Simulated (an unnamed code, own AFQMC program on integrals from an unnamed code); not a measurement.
# The sulfur atom (triplet): quantum Monte Carlo beside coupled cluster, def2-TZVP

Aim: compute the sulfur atom (triplet) with auxiliary-field quantum Monte Carlo on the same integrals as coupled cluster, and set the energies side by side.

Program: unnamed code, Gaussian basis, and an in-house AFQMC program on its integrals; all values are calculated. Level of theory: def2-TZVP, frozen cores. These are calculated values, not measurements.

To be run: Full CI; PBE (unrestricted); CCSD(T) on UHF; r2SCAN (unrestricted); PBE0 (unrestricted); B3LYP (unrestricted); wB97M-V (unrestricted); B2PLYP (unrestricted); Full CI; Full CI (quintet); CCSDT(Q) on UHF; CCSDTQ on UHF; Phaseless AFQMC, CISD trial on UHF; Phaseless AFQMC, single-determinant trial on UHF; Free-projection AFQMC, CISD trial on UHF.

## Step 1: The atom

A free atom, in its lowest state of this spin that the program finds.

1 atom, charge 0, spin multiplicity 3.

## Step 2: Full CI

The input, in.yaml:

```yaml
crystal:
  periodic: [false, false, false]
  atoms:
    - {symbol: S, position_ang: [0.000000, 0.000000, 0.000000]}
basis:
  gaussian: {orbitals: def2-TZVP}
magnetization: {spin_polarized: false, initial_magnetization: 2}
correlation: {method: fci, electrons: outside_noble_gas}
```

The run is started by

```sh
dft run in.yaml --threads 1 --pin off --events-out ev --progress --plain --max-ram 15360MiB --backend cuda --devices 0, --max-vram 18GiB
```

Output:

```text
Functional definition: HF
  name "HF"
  cite "Fock, Z. Phys. 61, 126 (1930) doi:10.1007/BF01340294"
  parent pbe
  exchange = exact_x
  correlation = 0
333 factors; integrals over basis functions are off by at most 4.1e-8 eV
mean field evaluation 1: about -10816.2282 eV, gradient 5.6e0 eV
mean field evaluation 2: about -10816.2282 eV, gradient 5.6e0 eV
mean field evaluation 4: about -10816.4237 eV, gradient 3.7e-1 eV
mean field evaluation 8: about -10816.4238 eV, gradient 1.1e-3 eV
mean field evaluation 16: about -10816.4238 eV, gradient 1.9e-4 eV
mean field evaluation 32: about -10816.4238 eV, gradient 2.5e-3 eV
mean field -10816.42384896 eV, -397.4962448138 hartree, gradient 2.5e-6 eV, S^2 2.000000; 3 other end points of the search recorded, 0 dependent functions left out
5 core orbitals not correlated: weight in the atoms' cores, before any rotation towards them, 1.000 or more for the frozen orbitals, at most 0.000 for the correlated occupied ones
reference -10816.42384896 eV, -397.4962448138 hartree; 4, 2 occupied and 28, 30 virtual orbitals, 333 factors
state -10820.48630698 eV, -397.6455373926 hartree
Total energy: -10820.48630698 eV, -397.6455373926 hartree
```

Run time: 2.4 s. Hardware: 1 × NVIDIA H100 80GB HBM3 with 1 thread of AMD EPYC 7R13 (Zen 3), shared host.

From the report: 3,075,608 determinants, symmetry B3g.

## Step 3: PBE (unrestricted)

The input, in.yaml:

```yaml
crystal:
  periodic: [false, false, false]
  atoms:
    - {symbol: S, position_ang: [0.000000, 0.000000, 0.000000]}
basis:
  gaussian: {orbitals: def2-TZVP}
magnetization: {spin_polarized: true, initial_magnetization: 2}
hamiltonian: {xc: {name: PBE}}
output: {orbitals: {seedname: orbitals}}
```

The run is started by

```sh
dft run in.yaml --threads 1 --pin off --events-out ev --progress --plain --max-ram 5120MiB --backend cpu
```

Output:

```text
Functional definition: PBE
  name "PBE"
  cite "Perdew, Burke & Ernzerhof, Phys. Rev. Lett. 77, 3865 (1996) doi:10.1103/PhysRevLett.77.3865"
  parent pbe
  parameter kappa = 0.804
  parameter beta = 0.06672455060314922
  exchange = pbe_x(kappa = kappa, mu = beta*pi^2/3)
  correlation = pbe_c(beta = beta)
261 factors; their error is unknown
mean field evaluation 1: about -10828.2869 eV, gradient 5.3e0 eV
mean field evaluation 2: about -10828.4039 eV, gradient 3.6e0 eV
mean field evaluation 4: about -10828.4571 eV, gradient 8.9e-2 eV
mean field evaluation 8: about -10828.4536 eV, gradient 6.9e-4 eV
mean field evaluation 16: about -10828.4536 eV, gradient 1.6e-2 eV
mean field evaluation 32: about -10828.4537 eV, gradient 1.7e-1 eV
mean field -10828.45363073 eV, -397.9383311398 hartree, gradient 4.9e-5 eV, S^2 2.003682; 2 other end points of the search recorded, 0 dependent functions left out
reference -10828.45365144 eV, -397.9383319010 hartree; 9, 7 occupied and 28, 30 virtual orbitals, 261 factors
Total energy: -10828.45365144 eV, -397.9383319010 hartree
```

Run time: 0.64 s. Hardware: 1 thread of AMD EPYC 7R13 (Zen 3), shared host.

From the report: ⟨S²⟩ of the determinant 2.004 (pure triplet: 2.00).

## Step 4: CCSD(T) on UHF

in.yaml, as its differences from that of step 3:

```diff
@@ -7,3 +7,2 @@
 magnetization: {spin_polarized: true, initial_magnetization: 2}
-hamiltonian: {xc: {name: PBE}}
-output: {orbitals: {seedname: orbitals}}
+correlation: {method: ccsd_t, electrons: outside_noble_gas, hamiltonian_folder: ham}
```

The run is started by

```sh
dft run in.yaml --threads 1 --pin off --events-out ev --progress --plain --max-ram 15360MiB --backend cuda --devices 0, --max-vram 18GiB
```

Output (excerpt; [...] marks lines left out):

```text
Functional definition: HF
  name "HF"
  cite "Fock, Z. Phys. 61, 126 (1930) doi:10.1007/BF01340294"
  parent pbe
[...]
213 factors; integrals over basis functions are off by at most 1.7e-4 eV
[...]
mean field -10816.57923209 eV, -397.5019550388 hartree, gradient 7.1e-6 eV, S^2 2.011968; 4 other end points of the search recorded, 0 dependent functions left out
5 core orbitals not correlated: weight in the atoms' cores, before any rotation towards them, 1.000 or more for the frozen orbitals, at most 0.000 for the correlated occupied ones
reference -10816.57923209 eV, -397.5019550388 hartree; 4, 2 occupied and 28, 30 virtual orbitals, 213 factors
second order -3.10661537 eV of doubles, -0.00000000 eV of singles
cycle   1  -3.59667679 eV  change   -4.9e-1 eV  update   4.6e-2
[...]
cycle   8  -3.75824122 eV  change    2.3e-6 eV  update   2.4e-6
perturbative correction -0.12676978 eV, -0.0046587034 hartree
Total energy: -10820.46424310 eV, -397.6447265597 hartree
```

It took 1.5 s on 1 × NVIDIA H100 80GB HBM3 with 1 thread of AMD EPYC 7R13 (Zen 3), shared host.

From the report: ⟨S²⟩ of the determinant 2.012 (pure triplet: 2.00); correlation -3.8850 eV; T1 0.010; largest double amplitude 0.06.

This run also writes the integrals to the folder ham.

## Step 5: r2SCAN (unrestricted)

in.yaml, as its differences from that of step 4:

```diff
@@ -7,2 +7,2 @@
 magnetization: {spin_polarized: true, initial_magnetization: 2}
-correlation: {method: ccsd_t, electrons: outside_noble_gas, hamiltonian_folder: ham}
+hamiltonian: {xc: {name: r2SCAN}}
```

The run is started by

```sh
dft run in.yaml --threads 1 --pin off --events-out ev --progress --plain --max-ram 5120MiB --backend cpu
```

Output:

```text
Functional definition: r2SCAN
  name "r2SCAN"
  cite "Furness, Kaplan, Ning, Perdew & Sun, J. Phys. Chem. Lett. 11, 8208 (2020) doi:10.1021/acs.jpclett.0c02405"
  cite "Furness, Kaplan, Ning, Perdew & Sun, J. Phys. Chem. Lett. 11, 9248 (2020) doi:10.1021/acs.jpclett.0c03077"
  parent r2scan
  parameter k0 = 0.174
  parameter k1 = 0.065
  parameter a1 = 4.9479
  exchange = r2scan_x(k0 = k0, k1 = k1, a1 = a1)
  correlation = r2scan_c
261 factors; their error is unknown
mean field evaluation 1: about -10832.2509 eV, gradient 5.1e0 eV
mean field evaluation 2: about -10832.3908 eV, gradient 2.4e0 eV
mean field evaluation 4: about -10832.4136 eV, gradient 8.7e-2 eV
mean field evaluation 8: about -10832.4082 eV, gradient 5.8e-4 eV
mean field evaluation 16: about -10832.4082 eV, gradient 6.9e-4 eV
mean field evaluation 32: about -10832.4093 eV, gradient 6.9e-4 eV
mean field -10832.40819392 eV, -398.0836586566 hartree, gradient 2.4e-5 eV, S^2 2.006925; 3 other end points of the search recorded, 0 dependent functions left out
reference -10832.40820070 eV, -398.0836589057 hartree; 9, 7 occupied and 28, 30 virtual orbitals, 261 factors
Total energy: -10832.40820070 eV, -398.0836589057 hartree
```

Wall time 1.3 s (1 thread of AMD EPYC 7R13 (Zen 3), shared host).

From the report: ⟨S²⟩ of the determinant 2.007 (pure triplet: 2.00).

## Step 6: PBE0 (unrestricted)

in.yaml, as its differences from that of step 5:

```diff
@@ -7,2 +7,3 @@
 magnetization: {spin_polarized: true, initial_magnetization: 2}
-hamiltonian: {xc: {name: r2SCAN}}
+hamiltonian: {xc: {name: PBE0}}
+output: {orbitals: {seedname: orbitals}}
```

Same command.

Output:

```text
Functional definition: PBE0
  name "PBE0"
  cite "Adamo & Barone, J. Chem. Phys. 110, 6158 (1999) doi:10.1063/1.478522"
  cite "Perdew, Burke & Ernzerhof, Phys. Rev. Lett. 77, 3865 (1996) doi:10.1103/PhysRevLett.77.3865"
  parent pbe
  parameter a = 0.25
  parameter kappa = 0.804
  parameter beta = 0.06672455060314922
  exchange = (1 - a)*pbe_x(kappa = kappa, mu = beta*pi^2/3) + a*exact_x
  correlation = pbe_c(beta = beta)
271 factors; their error is unknown
mean field evaluation 1: about -10829.2641 eV, gradient 4.5e0 eV
mean field evaluation 2: about -10829.3773 eV, gradient 1.6e0 eV
mean field evaluation 4: about -10829.3886 eV, gradient 6.8e-2 eV
mean field evaluation 8: about -10829.4162 eV, gradient 1.1e-3 eV
mean field -10829.41620476 eV, -397.9737050829 hartree, gradient 1.6e-5 eV, S^2 2.004867; 0 other end points of the search recorded, 0 dependent functions left out
reference -10829.41622050 eV, -397.9737056616 hartree; 9, 7 occupied and 28, 30 virtual orbitals, 271 factors
Total energy: -10829.41622050 eV, -397.9737056616 hartree
```

It took 0.3 s on 1 thread of AMD EPYC 7R13 (Zen 3), shared host.

From the report: ⟨S²⟩ of the determinant 2.005 (pure triplet: 2.00).

## Step 7: B3LYP (unrestricted)

in.yaml, as its differences from that of step 6:

```diff
@@ -7,3 +7,2 @@
 magnetization: {spin_polarized: true, initial_magnetization: 2}
-hamiltonian: {xc: {name: PBE0}}
-output: {orbitals: {seedname: orbitals}}
+hamiltonian: {xc: {name: B3LYP}}
```

Launched as before.

Output:

```text
Functional definition: B3LYP
  name "B3LYP"
  cite "Stephens, Devlin, Chabalowski & Frisch, J. Phys. Chem. 98, 11623 (1994) doi:10.1021/j100096a001"
  cite "Becke, Phys. Rev. A 38, 3098 (1988) doi:10.1103/PhysRevA.38.3098"
  cite "Lee, Yang & Parr, Phys. Rev. B 37, 785 (1988) doi:10.1103/PhysRevB.37.785"
  cite "Vosko, Wilk & Nusair, Can. J. Phys. 58, 1200 (1980) doi:10.1139/p80-159"
  parameter a0 = 0.2
  parameter ax = 0.72
  parameter ac = 0.81
  exchange = (1 - a0 - ax)*slater_x + ax*b88_x + a0*exact_x
  correlation = (1 - ac)*vwn_rpa_c + ac*lyp_c
271 factors; their error is unknown
mean field evaluation 1: about -10833.5913 eV, gradient 4.6e0 eV
mean field evaluation 2: about -10833.6928 eV, gradient 2.3e0 eV
mean field evaluation 4: about -10833.7121 eV, gradient 7.0e-2 eV
mean field evaluation 8: about -10833.7336 eV, gradient 1.4e-3 eV
mean field -10833.73357548 eV, -398.1323655305 hartree, gradient 6.4e-6 eV, S^2 2.003679; 0 other end points of the search recorded, 0 dependent functions left out
reference -10833.73371416 eV, -398.1323706268 hartree; 9, 7 occupied and 28, 30 virtual orbitals, 271 factors
Total energy: -10833.73371416 eV, -398.1323706268 hartree
```

Run time: 0.33 s. Hardware: 1 thread of AMD EPYC 7R13 (Zen 3), shared host.

From the report: ⟨S²⟩ of the determinant 2.004 (pure triplet: 2.00).

## Step 8: wB97M-V (unrestricted)

in.yaml, as its differences from that of step 7:

```diff
@@ -7,2 +7,3 @@
 magnetization: {spin_polarized: true, initial_magnetization: 2}
-hamiltonian: {xc: {name: B3LYP}}
+hamiltonian: {xc: {name: wB97M-V}}
+output: {orbitals: {seedname: orbitals}}
```

Launched as before.

Output (excerpt; [...] marks lines left out):

```text
Functional definition: wB97M-V
  name "wB97M-V"
  cite "Mardirossian & Head-Gordon, J. Chem. Phys. 144, 214110 (2016) doi:10.1063/1.4952647"
  cite "Becke, J. Chem. Phys. 107, 8554 (1997) doi:10.1063/1.475007"
  cite "Vydrov & Van Voorhis, J. Chem. Phys. 133, 244103 (2010) doi:10.1063/1.3521275"
  # Of w^i u^j: cxij and so on, Table III.
[...]
  gx(w, u) = 1 - cx + cx01*u + cx10*w
  gss(w, u) = css00 + css04*u^4 + css10*w + css20*w^2 + css43*w^4*u^3
  gos(w, u) = cos00 + cos10*w + (cos20 + cos21*u)*w^2 + (cos60 + cos61*u)*w^6
[...]
      + integral(e_c_pw_mod_opposite_spin*gos(b97_w_opposite, b97_u_opposite)) + vv10(b, c)
264 factors; their error is unknown
45 factors; integrals over basis functions are off by at most 5.8e-5 eV
[...]
mean field -10832.59958105 eV, -398.0906920038 hartree, gradient 3.5e-5 eV, S^2 2.002744; 0 other end points of the search recorded, 0 dependent functions left out
reference -10832.59960353 eV, -398.0906928301 hartree; 9, 7 occupied and 28, 30 virtual orbitals, 264 factors
Total energy: -10832.59960353 eV, -398.0906928301 hartree
```

Wall time 0.73 s (1 thread of AMD EPYC 7R13 (Zen 3), shared host).

From the report: ⟨S²⟩ of the determinant 2.003 (pure triplet: 2.00).

## Step 9: B2PLYP (unrestricted)

in.yaml, as its differences from that of step 8:

```diff
@@ -7,3 +7,3 @@
 magnetization: {spin_polarized: true, initial_magnetization: 2}
-hamiltonian: {xc: {name: wB97M-V}}
-output: {orbitals: {seedname: orbitals}}
+hamiltonian: {xc: {name: B2PLYP}}
+correlation: {electrons: outside_noble_gas}
```

The command is unchanged.

Output (excerpt; [...] marks lines left out):

```text
Functional definition: B2PLYP
  name "B2PLYP"
  cite "Grimme, J. Chem. Phys. 124, 034108 (2006) doi:10.1063/1.2148954"
  cite "Becke, Phys. Rev. A 38, 3098 (1988) doi:10.1103/PhysRevA.38.3098"
  cite "Lee, Yang & Parr, Phys. Rev. B 37, 785 (1988) doi:10.1103/PhysRevB.37.785"
[...]
213 factors; integrals over basis functions are off by at most 1.7e-4 eV
[...]
mean field -10828.80983792 eV, -397.9514215125 hartree, gradient 4.8e-6 eV, S^2 2.006086; 0 other end points of the search recorded, 0 dependent functions left out
5 core orbitals not correlated: weight in the atoms' cores, before any rotation towards them, 1.000 or more for the frozen orbitals, at most 0.000 for the correlated occupied ones
reference -10828.80992659 eV, -397.9514247713 hartree; 4, 2 occupied and 28, 30 virtual orbitals, 213 factors
second order -3.86314346 eV of doubles, -0.00000000 eV of singles
Total energy: -10829.85297533 eV, -397.9897561052 hartree
```

Wall time 0.37 s (1 thread of AMD EPYC 7R13 (Zen 3), shared host).

From the report: ⟨S²⟩ of the determinant 2.006 (pure triplet: 2.00).

## Step 10: Full CI

The input, in.yaml:

```yaml
hamiltonian:
  integrals:
    folder: ../ham
correlation: {method: fci}
```

The run is started by

```sh
dft run in.yaml --threads 1 --pin off --events-out ev --progress --plain --max-ram 15360MiB --backend cuda --devices 0, --max-vram 18GiB
```

Output:

```text
Functional definition: HF
  name "HF"
  cite "Fock, Z. Phys. 61, 126 (1930) doi:10.1007/BF01340294"
  parent pbe
  exchange = exact_x
  correlation = 0
reference -10816.57923209 eV, -397.5019550388 hartree; 4, 2 occupied and 28, 30 virtual orbitals, 213 factors
state -10820.48995524 eV, -397.6456714636 hartree
Total energy: -10820.48995524 eV, -397.6456714636 hartree
```

Wall time 4.6 s (1 × NVIDIA H100 80GB HBM3 with 1 thread of AMD EPYC 7R13 (Zen 3), shared host).

From the report: 2,230,712 determinants.

## Step 11: Full CI (quintet)

The input, in.yaml:

```yaml
crystal:
  periodic: [false, false, false]
  atoms:
    - {symbol: S, position_ang: [0.000000, 0.000000, 0.000000]}
basis:
  gaussian: {orbitals: def2-TZVP}
magnetization: {spin_polarized: false, initial_magnetization: 4}
correlation: {method: fci, electrons: outside_noble_gas}
```

Launched as before.

Output (excerpt; [...] marks lines left out):

```text
Functional definition: HF
  name "HF"
  cite "Fock, Z. Phys. 61, 126 (1930) doi:10.1007/BF01340294"
  parent pbe
[...]
333 factors; integrals over basis functions are off by at most 4.1e-8 eV
[...]
mean field -10804.80139058 eV, -397.0691273465 hartree, gradient 6.2e-7 eV, S^2 6.000000; 19 other end points of the search recorded, 0 dependent functions left out
[...]
determinant -10804.80139058 eV, -397.0691273465 hartree, with singles and doubles -10807.86742885 eV, -397.1818021745 hartree
determinant -10804.78888027 eV, -397.0686676008 hartree, with singles and doubles -10807.86738294 eV, -397.1818004873 hartree
determinant -10804.45924260 eV, -397.0565536402 hartree, with singles and doubles -10807.68834040 eV, -397.1752207954 hartree
determinant -10804.80139058 eV, -397.0691273465 hartree, with singles and doubles -10807.87784864 eV, -397.1821850948 hartree
determinant -10804.78888027 eV, -397.0686676008 hartree, with singles and doubles -10807.87787445 eV, -397.1821860434 hartree
determinant -10804.45924260 eV, -397.0565536402 hartree, with singles and doubles -10807.68848564 eV, -397.1752261330 hartree
5 core orbitals not correlated: weight in the atoms' cores, before any rotation towards them, 1.000 or more for the frozen orbitals, at most 0.000 for the correlated occupied ones
reference -10804.80139058 eV, -397.0691273465 hartree; 5, 1 occupied and 27, 31 virtual orbitals, 333 factors
state -10807.98757403 eV, -397.1862174286 hartree
5 core orbitals not correlated: weight in the atoms' cores, before any rotation towards them, 1.000 or more for the frozen orbitals, at most 0.000 for the correlated occupied ones
state -10807.98756622 eV, -397.1862171416 hartree
Total energy: -10807.98757403 eV, -397.1862174286 hartree
```

Run time: 14 s. Hardware: 1 × NVIDIA H100 80GB HBM3 with 1 thread of AMD EPYC 7R13 (Zen 3), shared host.

From the report: 807,286 determinants, symmetry Au.

## Step 12: CCSDT(Q) on UHF

The input, in.yaml:

```yaml
crystal:
  periodic: [false, false, false]
  atoms:
    - {symbol: S, position_ang: [0.000000, 0.000000, 0.000000]}
basis:
  gaussian: {orbitals: def2-TZVP}
magnetization: {spin_polarized: true, initial_magnetization: 2}
correlation: {method: ccsdt_q, electrons: outside_noble_gas}
```

Launched as before.

Output (excerpt; [...] marks lines left out):

```text
Functional definition: HF
  name "HF"
  cite "Fock, Z. Phys. 61, 126 (1930) doi:10.1007/BF01340294"
  parent pbe
[...]
333 factors; integrals over basis functions are off by at most 4.1e-8 eV
[...]
mean field -10816.57923246 eV, -397.5019550523 hartree, gradient 6.8e-6 eV, S^2 2.011968; 4 other end points of the search recorded, 0 dependent functions left out
5 core orbitals not correlated: weight in the atoms' cores, before any rotation towards them, 1.000 or more for the frozen orbitals, at most 0.000 for the correlated occupied ones
reference -10816.57923246 eV, -397.5019550523 hartree; 4, 2 occupied and 28, 30 virtual orbitals, 333 factors
second order -3.10662886 eV of doubles, -0.00000000 eV of singles
cycle   1  -3.59668626 eV  change   -4.9e-1 eV  update   5.4e-2
[...]
cycle  11  -3.90685876 eV  change    5.2e-7 eV  update   3.3e-7
perturbative correction -0.00339033 eV, -0.0001245925 hartree
Total energy: -10820.48948156 eV, -397.6456540560 hartree
```

Run time: 2.2 s. Hardware: 1 × NVIDIA H100 80GB HBM3 with 1 thread of AMD EPYC 7R13 (Zen 3), shared host.

From the report: ⟨S²⟩ of the determinant 2.012 (pure triplet: 2.00); correlation -3.9102 eV; T1 0.010; largest double amplitude 0.06.

## Step 13: CCSDTQ on UHF

in.yaml, as its differences from that of step 12:

```diff
@@ -7,2 +7,2 @@
 magnetization: {spin_polarized: true, initial_magnetization: 2}
-correlation: {method: ccsdt_q, electrons: outside_noble_gas}
+correlation: {method: ccsdtq, electrons: outside_noble_gas}
```

Launched as before.

Output (excerpt; [...] marks lines left out):

```text
Functional definition: HF
  name "HF"
  cite "Fock, Z. Phys. 61, 126 (1930) doi:10.1007/BF01340294"
  parent pbe
[...]
333 factors; integrals over basis functions are off by at most 4.1e-8 eV
[...]
mean field -10816.57923246 eV, -397.5019550523 hartree, gradient 6.8e-6 eV, S^2 2.011968; 4 other end points of the search recorded, 0 dependent functions left out
5 core orbitals not correlated: weight in the atoms' cores, before any rotation towards them, 1.000 or more for the frozen orbitals, at most 0.000 for the correlated occupied ones
reference -10816.57923246 eV, -397.5019550523 hartree; 4, 2 occupied and 28, 30 virtual orbitals, 333 factors
second order -3.10662886 eV of doubles, -0.00000000 eV of singles
cycle   1  -3.59668626 eV  change   -4.9e-1 eV  update   5.4e-2
[...]
cycle  12  -3.91060976 eV  change    1.4e-8 eV  update   3.3e-7
Total energy: -10820.48984222 eV, -397.6456673101 hartree
```

Run time: 4.8 s. Hardware: 1 × NVIDIA H100 80GB HBM3 with 1 thread of AMD EPYC 7R13 (Zen 3), shared host.

From the report: ⟨S²⟩ of the determinant 2.012 (pure triplet: 2.00); correlation -3.9106 eV; T1 0.010; largest double amplitude 0.06.

(Part 1 of 2 ends here.)
